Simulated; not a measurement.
# C₂H₄BF: inputs that go wrong

Aim: try 3 inputs for C₂H₄BF as typed, read how each ends, and find what has to change.

Method: the settings change from run to run; program: unnamed code, Gaussian basis.

## 1. The molecule

The geometry comes from an earlier relaxation with PBE0-D4 in a triple-zeta def2 set; it is a stationary point, not always the lowest conformer.

SMILES `FB1CC1`, 8 atoms, charge 0, spin multiplicity 1.

Atoms are counted from 1 here; the program's logs count them from 0.

Bond lengths: F1–B2 1.310 Å, B2–C3 1.510 Å, B2–C4 1.510 Å, C3–C4 1.585 Å, C3–H5 1.087 Å, C3–H6 1.087 Å, C4–H7 1.087 Å, C4–H8 1.087 Å. Angles: F1–B2–C3 148.4°, F1–B2–C4 148.4°, C3–B2–C4 63.3°, B2–C3–C4 58.4°, B2–C3–H5 121.2°, B2–C3–H6 121.2°, C4–C3–H5 116.3°, C4–C3–H6 116.3°, H5–C3–H6 112.5°, B2–C4–C3 58.4°, B2–C4–H7 121.2°, B2–C4–H8 121.2°, C3–C4–H7 116.3°, C3–C4–H8 116.3°, H7–C4–H8 112.5°.

## 2. Attempt 1

Contents of in.yaml:

```yaml
crystal:
  periodic: [false, false, false]
  atoms:
    - {symbol: F, position_ang: [-2.203012, 0.490741, 0.315766]}
    - {symbol: B, position_ang: [-0.937673, 0.206290, 0.131257]}
    - {symbol: C, position_ang: [0.493240, 0.686321, 0.075813]}
    - {symbol: C, position_ang: [0.115236, -0.832251, -0.175071]}
    - {symbol: H, position_ang: [0.869326, 1.236740, -0.782178]}
    - {symbol: H, position_ang: [1.050457, 0.899797, 0.983833]}
    - {symbol: H, position_ang: [0.261481, -1.203929, -1.185535]}
    - {symbol: H, position_ang: [0.443044, -1.541011, 0.580414]}
basis:
  gaussian: {orbitals: def2-TZVPPP}
total_charge: 1
magnetization: {spin_polarized: true, initial_magnetization: 1}
hamiltonian: {xc: {name: PBEsol}, dispersion: d3bj}
output: {forces: true}
```

Run with:

```bash
dft run in.yaml --threads 2 --pin off --events-out ev --progress --plain --max-ram 4352MiB
```

Output:

```text
Error: <dir> can't be read: No such file or directory (os error 2)
```

Run time: 0.05 s. Hardware: 2 threads of Arm Neoverse V1, shared host.

**Diagnosis.** The run ended at the input check. It says: «<dir> can't be read: No such file or directory (os error 2)» The basis set isn't in the library under that name. What to do: choose a basis that the program's library holds for every element. The input also asks for charge 1 and multiplicity 2, not those of the species named; set them back first.

## 3. Attempt 2

Contents of in.yaml:

```yaml
crystal:
  periodic: [false, false, false]
  atoms:
    - {symbol: F, position_ang: [-2.203012, 0.490741, 0.315766]}
    - {symbol: B, position_ang: [-0.937673, 0.206290, 0.131257]}
    - {symbol: C, position_ang: [0.493240, 0.686321, 0.075813]}
    - {symbol: C, position_ang: [0.115236, -0.832251, -0.175071]}
    - {symbol: H, position_ang: [0.869326, 1.236740, -0.782178]}
    - {symbol: H, position_ang: [1.050457, 0.899797, 0.983833]}
    - {symbol: H, position_ang: [0.261481, -1.203929, -1.185535]}
    - {symbol: H, position_ang: [0.443044, -1.541011, 0.580414]}
basis:
  gaussian: {orbitals: cc-pVDZ}
magnetization: {spin_polarized: true, initial_magnetization: 8}
hamiltonian: {xc: {name: revPBE}, dispersion: d4}
output: {forces: true}
```

Launched as before.

Output:

```text
Functional definition: revPBE
  name "revPBE"
  cite "Zhang & Yang, Phys. Rev. Lett. 80, 890 (1998) doi:10.1103/PhysRevLett.80.890"
  cite "Perdew, Burke & Ernzerhof, Phys. Rev. Lett. 77, 3865 (1996) doi:10.1103/PhysRevLett.77.3865"
  parameter kappa = 1.245
  parameter beta = 0.06672455060314922
  exchange = pbe_x(kappa = kappa, mu = beta*pi^2/3)
  correlation = pbe_c(beta = beta)
882 factors; their error is unknown
mean field evaluation 1: about -5464.3837 eV, gradient 6.7e1 eV
mean field evaluation 2: about -5313.0855 eV, gradient 1.8e2 eV
mean field evaluation 4: about -5487.2383 eV, gradient 3.7e1 eV
mean field evaluation 8: about -5494.2182 eV, gradient 1.8e1 eV
mean field evaluation 16: about -5496.1559 eV, gradient 1.2e-1 eV
mean field evaluation 32: about -5496.1559 eV, gradient 1.6e-5 eV
mean field evaluation 64: about -5493.2684 eV, gradient 1.2e1 eV
mean field evaluation 96: about -5496.0250 eV, gradient 1.1e0 eV
mean field evaluation 128: about -5496.1802 eV, gradient 2.1e-6 eV
mean field evaluation 160: about -5494.4841 eV, gradient 2.5e0 eV
mean field evaluation 192: about -5494.0699 eV, gradient 6.2e0 eV
mean field evaluation 224: about -5495.4276 eV, gradient 6.3e0 eV
mean field -5496.18015519 eV, -201.9808952586 hartree, gradient 3.1e-6 eV, S^2 20.003958; 20 other end points of the search recorded, 0 dependent functions left out
the calculation of the forces begins
reference -5496.18019946 eV, -201.9808968854 hartree; 19, 11 occupied and 57, 65 virtual orbitals, 882 factors
Total energy: -5496.56275301 eV, -201.9949554689 hartree
Atom 0 at    -2.203012     0.490741     0.315766 Å, force    -7.264563     1.632435     1.063049 eV/Å
Atom 1 at    -0.937673     0.206290     0.131257 Å, force     0.563220    -0.125343    -0.089015 eV/Å
Atom 2 at     0.493240     0.686321     0.075813 Å, force     0.231550     5.430556     0.999139 eV/Å
Atom 3 at     0.115236    -0.832251    -0.175071 Å, force    -2.350559    -4.949895    -0.709976 eV/Å
Atom 4 at     0.869326     1.236740    -0.782178 Å, force     2.589122     3.372028    -3.644448 eV/Å
Atom 5 at     1.050457     0.899797     0.983833 Å, force     3.383827     1.908773     4.052368 eV/Å
Atom 6 at     0.261481    -1.203929    -1.185535 Å, force     1.027581    -2.897429    -4.683064 eV/Å
Atom 7 at     0.443044    -1.541011     0.580414 Å, force     1.819821    -4.371125     3.011947 eV/Å
Dipole moment:    -0.170119     0.038480     0.023411 e Å
```

It took 18 s on 2 threads of Arm Neoverse V1, shared host.

What is wrong: The run converged, but a converged run isn't a right one. The spin is set far too high for this molecule. It asks for 8 unpaired electrons; the ground state has 0. Its energy belongs to an excited spin state, not the ground state. To mend it, set initial_magnetization back to that of the ground state.

## 4. Attempt 3

Contents of in.yaml:

```yaml
crystal:
  periodic: [false, false, false]
  atoms:
    - {symbol: F, position_ang: [-1.321807, 0.343519, 0.221036]}
    - {symbol: B, position_ang: [-0.562604, 0.144403, 0.091880]}
    - {symbol: C, position_ang: [0.295944, 0.411793, 0.053069]}
    - {symbol: C, position_ang: [0.080666, -0.582576, -0.122550]}
    - {symbol: H, position_ang: [0.608528, 0.865718, -0.547525]}
    - {symbol: H, position_ang: [0.630274, 0.539878, 0.688683]}
    - {symbol: H, position_ang: [0.183037, -0.842750, -0.829874]}
    - {symbol: H, position_ang: [0.310131, -1.078708, 0.406289]}
basis:
  gaussian: {orbitals: 6-31G}
total_charge: -1
magnetization: {spin_polarized: true, initial_magnetization: 1}
hamiltonian: {xc: {name: revPBE0}}
accuracy: high
output: {forces: true}
```

The command is unchanged.

Output:

```text
Functional definition: revPBE0
  name "revPBE0"
  cite "Zhang & Yang, Phys. Rev. Lett. 80, 890 (1998) doi:10.1103/PhysRevLett.80.890"
  cite "Adamo & Barone, J. Chem. Phys. 110, 6158 (1999) doi:10.1063/1.478522"
  cite "Perdew, Burke & Ernzerhof, Phys. Rev. Lett. 77, 3865 (1996) doi:10.1103/PhysRevLett.77.3865"
  parameter a = 0.25
  parameter kappa = 1.245
  parameter beta = 0.06672455060314922
  exchange = (1 - a)*pbe_x(kappa = kappa, mu = beta*pi^2/3) + a*exact_x
  correlation = pbe_c(beta = beta)
1081 factors; integrals over basis functions are off by at most 3.6e-9 eV
mean field evaluation 1: about -5428.9583 eV, gradient 6.0e1 eV
mean field evaluation 2: about -5425.0734 eV, gradient 6.8e1 eV
mean field evaluation 4: about -5444.5398 eV, gradient 8.1e-1 eV
mean field evaluation 8: about -5445.1152 eV, gradient 1.5e-1 eV
mean field evaluation 16: about -5445.1168 eV, gradient 9.0e-3 eV
mean field evaluation 32: about -5445.1168 eV, gradient 1.2e-6 eV
mean field -5445.11682248 eV, -200.1043523934 hartree, gradient 4.5e-8 eV, S^2 0.751676; 4 other end points of the search recorded, 0 dependent functions left out
the calculation of the forces begins
reference -5445.11682486 eV, -200.1043524810 hartree; 16, 15 occupied and 28, 29 virtual orbitals, 1081 factors
Total energy: -5445.11682486 eV, -200.1043524810 hartree
Atom 0 at    -1.321807     0.343519     0.221036 Å, force  -166.765268    42.655755    28.149088 eV/Å
Atom 1 at    -0.562604     0.144403     0.091880 Å, force    33.460688   -28.283937   -11.303281 eV/Å
Atom 2 at     0.295944     0.411793     0.053069 Å, force    76.954273    56.626887   -12.779573 eV/Å
Atom 3 at     0.080666    -0.582576    -0.122550 Å, force    13.152716   -58.045214   -14.010603 eV/Å
Atom 4 at     0.608528     0.865718    -0.547525 Å, force     9.478683    13.065142   -16.038429 eV/Å
Atom 5 at     0.630274     0.539878     0.688683 Å, force    19.371137     8.583998    33.926410 eV/Å
Atom 6 at     0.183037    -0.842750    -0.829874 Å, force     4.439036   -12.355635   -29.734325 eV/Å
Atom 7 at     0.310131    -1.078708     0.406289 Å, force     9.908735   -22.246995    21.790712 eV/Å
Dipole moment:    -0.561173     0.128230    -0.066730 e Å
```

Run time: 7.5 s. Hardware: 2 threads of Arm Neoverse V1, shared host.

What is wrong: It ended without an error, which proves nothing about the input. The geometry is squeezed well below its size. The shortest distance is 0.73 Å (C3–H6), against 1.09 Å in the relaxed molecule. It also asks for charge -1 and multiplicity 2, another species or state than the molecule above. Its energy is no property of the relaxed molecule. To mend it, use the relaxed coordinates, and set charge and spin to those of the species named.

## 5. How the tries ended

| attempt | level | ended | cause | time |
| --- | --- | --- | --- | --- |
| 1 | PBEsol/def2-TZVPPP | refused | the basis set isn't in the library under that name | 0.05 s |
| 2 | revPBE/cc-pVDZ | converged | the spin is set far too high for this molecule | 18 s |
| 3 | revPBE0/6-31G | converged | the geometry is squeezed well below its size | 7.5 s |

1 refused, 2 converged. A refusal costs next to no computing time. The dangerous case is the input that converges on a wrong geometry, charge, spin, basis or grid: often only a look at the input shows it.
